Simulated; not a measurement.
# TePd: response to strain, part 2 of 2

Aim: deform TePd (equal xx and yy strain of -1 %) and compute stress, forces and field gradients with LAPW, PAW and all-electron datasets made for the crystal.

DFT PBEsol; a database cell (COD). «Crystal datasets» are all-electron PAW datasets made for this crystal.

## Step 5: Datasets made for this crystal

Contents of input.yaml:

```yaml
crystal:
  lattice:
    - [4.1105772514, 0.0, 0.0]
    - [-2.0552886257, 3.5598643239, 0.0]
    - [0.0, 0.0, 5.6719]
  atoms:
    - { symbol: Te, position: [0.3333333333, 0.6666666667, 0.25] }
    - { symbol: Te, position: [0.6666666667, 0.3333333333, 0.75] }
    - { symbol: Pd, position: [0.0, 0.0, 0.0] }
    - { symbol: Pd, position: [0.0, 0.0, 0.5] }
kpoints:
  mp_grid: { grid: [11, 11, 7] }
scf:
  occupations: { method: fermi_dirac, width: 0.03 }
hamiltonian:
  xc: pbesol
  pseudopotentials: { kind: all_electron, datasets: crystal }
output:
  forces: true
  stress: true
  eigenvalues: true
  efg: { contact_densities: true }
```

The run is started by

```bash
> dft run input.yaml --threads 1 --pin off --max-ram 4096MiB --backend cpu --events-out ev --progress --plain --runs-dir out
```

The program printed:

```text
hamiltonian.pseudopotentials.datasets: crystal makes datasets for this crystal and solves the spheres of its atoms anew in each pass: cutoff 260.0 eV, the density's 1040.0 eV; for an error of 0.50 meV an atom under PBE, 2.0 meV for the cell; an energy difference from a run of another recipe may be off by several times the error for the cell, under r2SCAN by more, where some 0.1 meV an atom stays at smaller errors; Pd in spheres of 1.376 Å, 10 of its electrons in bands, 8 on its site; Te in spheres of 1.376 Å, 6 of its electrons in bands, 10 on its site; only band paths and densities of states list, in semicore columns, the levels of the semicore shells that are solved separately: 4s of Pd, 4p of Pd, 4d of Te
band count auto-derived: 21 (N_el = 32.0; filled up to band 16; 20 by the electrons, moments and atoms)
Pd, Te: output.efg is read without spin–orbit coupling, which moves field gradients at and beside such atoms by some per cent and up to a factor of two; PAW files take it under magnetization.noncollinear and magnetization.spin_orbit
Engine: dft
Pseudopotentials: kind: all_electron
Pseudopotential: Te, paw, valence charge 16, recommended cutoff 260 eV (normal), Koelling and Harmon's equation, gaussian nucleus
Pseudopotential: Pd, paw, valence charge 18, recommended cutoff 260 eV (normal), Koelling and Harmon's equation, gaussian nucleus
Functional definition: PBEsol
  exchange = pbesol_x
  correlation = pbesol_c
Crystal: 4 atoms, lattice volume = 82.997 Å³
Basis set: ecut = 260 eV, 795 PW (Γ), exchange–correlation on 48×48×60 points (8 copies of the dense FFT grid, shifted against one another)
Bands: 21, of which v1, the nominal top of the filled ones, is band 16 counted from 1 (15 counted from 0)
Symmetry: 24 space group operations
Space group: P63/mmc (ITA 194), of the structure as read, at distance tolerance 4.4e-5 Å
k-points: 64 of 847
Non-local potential: Te, projectors of the file, l = 0: 1, l = 1: 1
Non-local potential: Pd, projectors of the file, l = 0: 1, l = 1: 1, l = 2: 2
PAW form: soft (Blöchl's): semilocal exchange-correlation on the pseudo side does not see the compensation charge
PAW one-centre angular grid: Te, 110 points (default); XC on its mesh's 1857 points in the sphere
PAW one-centre angular grid: Pd, 590 points (default); XC on its mesh's 1877 points in the sphere
Initial density: superposition of atomic densities (neutral atoms: chi_scale 0, normalization atom)
Initial wavefunctions: pseudopotential atomic-orbital guess
Functional: x = pbesol(κ = 0.804, μ = 0.12345679012345678), c = pbesol(β = 0.046)
iter 1 solved again at ethr=5.55e-3 eV; its pass at ethr=1.00e-1 eV (dr2=1.78e0 eV) is discarded
SCF iter   1: F=—  HF=-644094.631907 eV  |F-HF|=—  |Δ(HF+E_count)|=         —  Δρ=4.06e-2  dr2=1.19e0  ethr=5.55e-3  ⟨swp⟩=3.9  Hψ=8330  notcnv=0
preconditioner: auto → Kerker (q_TF=auto, 2.328 Å⁻¹)  [metal: Δε(μ)=0.015 eV  Ē_g=7.642 eV  σ=0.030 eV  W_gap=0.13  n_scr=22 (ndim 8)  ℏωp=23.1 eV  f_vac=0.000  D(μ)=2.41/eV (n_scr^D=22)]
SCF iter   2: F=—  HF=-644094.468127 eV  |F-HF|=—  |Δ(HF+E_count)|=   1.64e-1  Δρ=1.63e-2  dr2=2.10e-1  ethr=3.71e-3  ⟨swp⟩=2.0  Hψ=2690  notcnv=0
SCF iter   3: F=—  HF=-644094.398425 eV  |F-HF|=—  |Δ(HF+E_count)|=   6.97e-2  Δρ=7.17e-3  dr2=3.99e-2  ethr=6.56e-4  ⟨swp⟩=3.0  Hψ=2801  notcnv=0  defer=5
SCF iter   4: F=—  HF=-644094.387832 eV  |F-HF|=—  |Δ(HF+E_count)|=   1.06e-2  Δρ=3.41e-3  dr2=1.88e-2  ethr=1.25e-4  ⟨swp⟩=3.3  Hψ=3950  notcnv=0  defer=8
iter 5 solved again at ethr=4.66e-6 eV; its pass at ethr=5.87e-5 eV (dr2=1.49e-3 eV) is discarded
SCF iter   5: F=—  HF=-644094.387140 eV  |F-HF|=—  |Δ(HF+E_count)|=   6.92e-4  Δρ=9.30e-4  dr2=1.41e-3  ethr=4.66e-6  ⟨swp⟩=2.2  Hψ=5629  notcnv=0  defer=1
SCF iter   6: F=—  HF=-644094.386922 eV  |F-HF|=—  |Δ(HF+E_count)|=   2.18e-4  Δρ=1.16e-3  dr2=1.12e-3  ethr=4.41e-6  ⟨swp⟩=3.0  Hψ=3180  notcnv=0  defer=1
SCF iter   7: F=—  HF=-644094.386868 eV  |F-HF|=—  |Δ(HF+E_count)|=   5.37e-5  Δρ=7.30e-4  dr2=4.59e-4  ethr=3.49e-6  ⟨swp⟩=2.0  Hψ=2401  notcnv=0  defer=1
SCF iter   8: F=—  HF=-644094.386748 eV  |F-HF|=—  |Δ(HF+E_count)|=   1.20e-4  Δρ=1.01e-4  dr2=8.28e-6  ethr=1.43e-6  ⟨swp⟩=3.0  Hψ=2573  notcnv=0  defer=1
SCF iter   9: F=—  HF=-644094.386748 eV  |F-HF|=—  |Δ(HF+E_count)|=   1.95e-7  Δρ=1.99e-5  dr2=3.23e-7  ethr=2.59e-8  ⟨swp⟩=3.2  Hψ=3137  notcnv=0  defer=1
SCF iter  10: F=-644094.386748 eV  HF=-644094.386748 eV  |F-HF|=1.68e-8  |Δ(HF+E_count)|=   5.23e-8  Δρ=5.05e-6  dr2=3.53e-8  ethr=1.01e-9  ⟨swp⟩=3.0  Hψ=3263  notcnv=0  defer=1
SCF 1 converged in 10 iterations: F = -644094.386750 eV  dr2 = 3.53e-8
  Residual-converged pass: ⟨swp⟩=3.8  Hψ=3256  notcnv=0  max |occ|·‖R‖ = 6.6e-6 eV (tolerance 6.7e-6 eV)  dr2=3.69e-8  dr2_onsite=6.69e-9  max |Δocc| = 7.7e-10
SCF converged after 10 iterations
Free energy (F): -644094.386750 eV
Harris-Foulkes:  -644094.386750 eV  (|F-HF|=1.68e-8)
Internal energy: -644094.379858 eV  (E = F + TS)
E sigma→0 (E₀):  -644094.383304 eV
Entropy (-TS):   -0.006893 eV (-1.723 meV/atom)
Past the cutoff: the bands carry plane waves up to 1.75 times it, of which those up to 1.5 times it add -0.000209 eV an atom, each by itself; the spheres take 0.000259 eV an atom off the energy for waves past 1.75 times it
By the cutoff:   a pressure is off by up to 0.007 GPa (1.2 times the spheres' own share and the shells' term, over an atom's volume, and 0.004 GPa: a bound that held against runs at twice the plane waves)
Past the cutoffs: a stress includes 0.0010 GPa for waves and charges beyond them, in addition to the slope of what the spheres take
In the spheres:  the bands' charges fall short by 1.4e-7 e at most (sound up to 1e-3), those of shells solved beside the bands by 3.4e-7 e (sound up to 5e-4)
Fermi energy:    17.548617 eV
--- Per-component energies (eV) ---
  The terms above E_closure are by the made datasets' own strengths, without shells solved beside the bands.
--- Forces (eV/Å), atoms counted from 1 ---
  atom   1  Te     0.00000000     0.00000000     0.00000000
  atom   2  Te    -0.00000000    -0.00000000     0.00000000
  atom   3  Pd     0.00000000     0.00000000    -0.00000000
  atom   4  Pd    -0.00000000     0.00000000     0.00000000
  max |Σ_I F_I| component: 1.05e-30 eV/Å
--- Stress (GPa, compression-positive) ---
        2.298089      -0.000000       0.000000
       -0.000000       2.298089      -0.000000
        0.000000      -0.000000       0.273931
  P = ⅓ Tr σ = 1.6234 GPa (16.234 kbar)
  It holds what live shells' own plane waves past their cutoff add
--- PAW observables at the nuclei: V_zz in 10²¹ V/m², potentials from the cell's mean, atoms counted from 1 ---
  atom   1  Te V_zz =    +3.114664   η = 0.0000   by run symmetry: allowed
            electrostatic potential = -8651.459801 V   contact ρ = 1466507.308342 e/Å³
  atom   2  Te V_zz =    +3.114664   η = 0.0000   by run symmetry: allowed
            electrostatic potential = -8651.459801 V   contact ρ = 1466507.308342 e/Å³
  atom   3  Pd V_zz =    -2.209582   η = 0.0000   by run symmetry: allowed
            electrostatic potential = -7249.229961 V   contact ρ = 864333.631187 e/Å³
  atom   4  Pd V_zz =    -2.209582   η = 0.0000   by run symmetry: allowed
            electrostatic potential = -7249.229961 V   contact ρ = 864333.631187 e/Å³
--- Band table (eV; the first three rows and the last of 64) ---
  k-point 0: bands = ["3.8222", "6.2682", "10.7528", "11.9122", "11.9122", "12.8701", "13.7053", "13.7053", "14.1486", "14.1486", "15.2152", "15.2152", "16.4007", "16.4007", "17.1573", "17.9585", "19.3688", "19.3688", "19.7900"]
  k-point 1: bands = ["3.9026", "6.0571", "11.0615", "11.9845", "11.9845", "12.9566", "13.7579", "13.7579", "13.9553", "13.9553", "15.0312", "15.0312", "16.7443", "16.7443", "16.8670", "17.4428", "19.2948", "19.2948", "20.0758"]
  k-point 2: bands = ["4.1397", "5.5680", "11.8181", "12.1979", "12.1979", "13.1607", "13.5008", "13.5008", "13.9099", "13.9099", "14.7327", "14.7327", "16.2529", "16.4630", "17.4046", "17.4046", "19.0626", "19.0626", "20.7419"]
  k-point 63: bands = ["5.6314", "5.6541", "11.4456", "11.5393", "12.0664", "12.5871", "13.0169", "13.0616", "14.1815", "14.4109", "14.4453", "14.6078", "15.0134", "15.0887", "15.4769", "15.6742", "19.2495", "19.5414", "22.3232"]
```

It took 15 s on 1 thread of AMD EPYC 7R43 (Zen 3), shared host; peak memory 0.76 GiB.

In short: pressure 1.62 GPa; no gap; Vzz Te1 3.11 (η = 0.00), Pd3 -2.21 (η = 0.00) (10²¹ V/m²).

## Step 6: Stress and forces compared

Stress (GPa, compression positive):

| method | xx | yy | zz | yz | xz | xy |
| --- | --- | --- | --- | --- | --- | --- |
| LAPW | 2.30 | 2.30 | 0.27 | 0.00 | 0.00 | 0.00 |
| PAW | 2.30 | 2.30 | 0.29 | 0.00 | 0.00 | 0.00 |
| crystal datasets | 2.30 | 2.30 | 0.27 | 0.00 | 0.00 | 0.00 |

```
          method  pressure (GPa)  Vzz Te1 (10²¹ V/m²)  Vzz Pd3 (10²¹ V/m²)  SCF cycles, by the record's count
            LAPW            1.62                    –                    –                                  8
             PAW            1.63                 2.91                -2.26                                  6
crystal datasets            1.62                 3.11                -2.21                                 10
```

## Step 7: What came out

The summary covers parts 1 to 2.

```
                                 quantity                                           value
                                 pressure  LAPW 1.62, PAW 1.63, crystal datasets 1.62 GPa
largest shear or deviatoric stress (LAPW)                                        1.35 GPa
```

In words: The largest part of the stress beyond the pressure is 1.35 GPa in size, in the zz component; the atoms are carried along and not relaxed. No run of the undeformed cell stands beside it, so pressure and stress hold what the given cell had before the change, as far as its symmetry allows. PAW: stress within 0.02 GPa of LAPW. Crystal datasets: stress within 0.01 GPa of LAPW. Spin-orbit coupling is left out, though the cell holds Te; in elements this heavy it can shift bands and gaps by tenths of an eV.
